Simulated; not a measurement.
Program: an electronic-structure code.

Input:

```yaml
accuracy: low
crystal:
  lattice:
    - [-4.26927, -2.464864, 3.78548]
    - [4.26927, -2.464864, 3.78548]
    - [0.0, 4.929728, 3.78548]
  atoms:
    - { symbol: Al, position: [0.0, 0.0, 0.0] }
    - { symbol: Al, position: [0.5, 0.5, 0.5] }
    - { symbol: H, position: [0.435, 0.565, 0.75] }
    - { symbol: H, position: [0.75, 0.435, 0.565] }
    - { symbol: H, position: [0.565, 0.75, 0.435] }
    - { symbol: H, position: [0.565, 0.435, 0.25] }
    - { symbol: H, position: [0.25, 0.565, 0.435] }
    - { symbol: H, position: [0.435, 0.25, 0.565] }
    - { symbol: Al, position: [0.5, 0.5, 0.0] }
    - { symbol: Al, position: [0.0, 0.0, 0.5] }
    - { symbol: H, position: [0.935, 0.065, 0.75] }
    - { symbol: H, position: [0.25, 0.935, 0.565] }
    - { symbol: H, position: [0.065, 0.25, 0.435] }
    - { symbol: H, position: [0.065, 0.935, 0.25] }
    - { symbol: H, position: [0.935, 0.75, 0.565] }
    - { symbol: Al, position: [0.5, 0.0, 0.5] }
    - { symbol: Al, position: [0.0, 0.5, 0.0] }
    - { symbol: H, position: [0.935, 0.565, 0.25] }
    - { symbol: H, position: [0.25, 0.435, 0.065] }
    - { symbol: H, position: [0.065, 0.75, 0.935] }
    - { symbol: H, position: [0.065, 0.435, 0.75] }
    - { symbol: H, position: [0.75, 0.565, 0.935] }
    - { symbol: H, position: [0.935, 0.25, 0.065] }
    - { symbol: Al, position: [0.0, 0.5, 0.5] }
    - { symbol: Al, position: [0.5, 0.0, 0.0] }
    - { symbol: H, position: [0.435, 0.065, 0.25] }
    - { symbol: H, position: [0.75, 0.935, 0.065] }
    - { symbol: H, position: [0.565, 0.25, 0.935] }
    - { symbol: H, position: [0.565, 0.935, 0.75] }
    - { symbol: H, position: [0.25, 0.065, 0.935] }
    - { symbol: H, position: [0.435, 0.75, 0.065] }
basis:
  ecutwfc: 420.0
kpoints:
  mp_grid: { grid: [2, 2, 2] }
hamiltonian:
  xc: pbe
scf:
  occupations: { method: fermi_dirac, width: 0.05 }
  lower_state_search: "off"
  max_iter: 72
md:
  timestep: -0.5
  n_steps: 25
  ensemble: nvt_langevin
  temperature: 1440.0
  initial_velocities: maxwell_boltzmann
  seed: 736504
  friction: 0.005
```

Command:

```bash
$ dft run input.yaml --threads 1 --pin off --max-ram 3072MiB --backend cpu --events-out ev --progress --plain --runs-dir out
```

Problem. What happens when this is run?

Solution. The input was rejected before any iteration.

```
Error: invalid value for `md.timestep`: must be finite and > 0; got -0.5 fs
```

Time and hardware: the PBE dynamics run behind this (31 atoms in its input) lasted 0.03 s of wall time on one thread of Arm Neoverse V1. The host was shared, so the time is rough. The program was a development build.
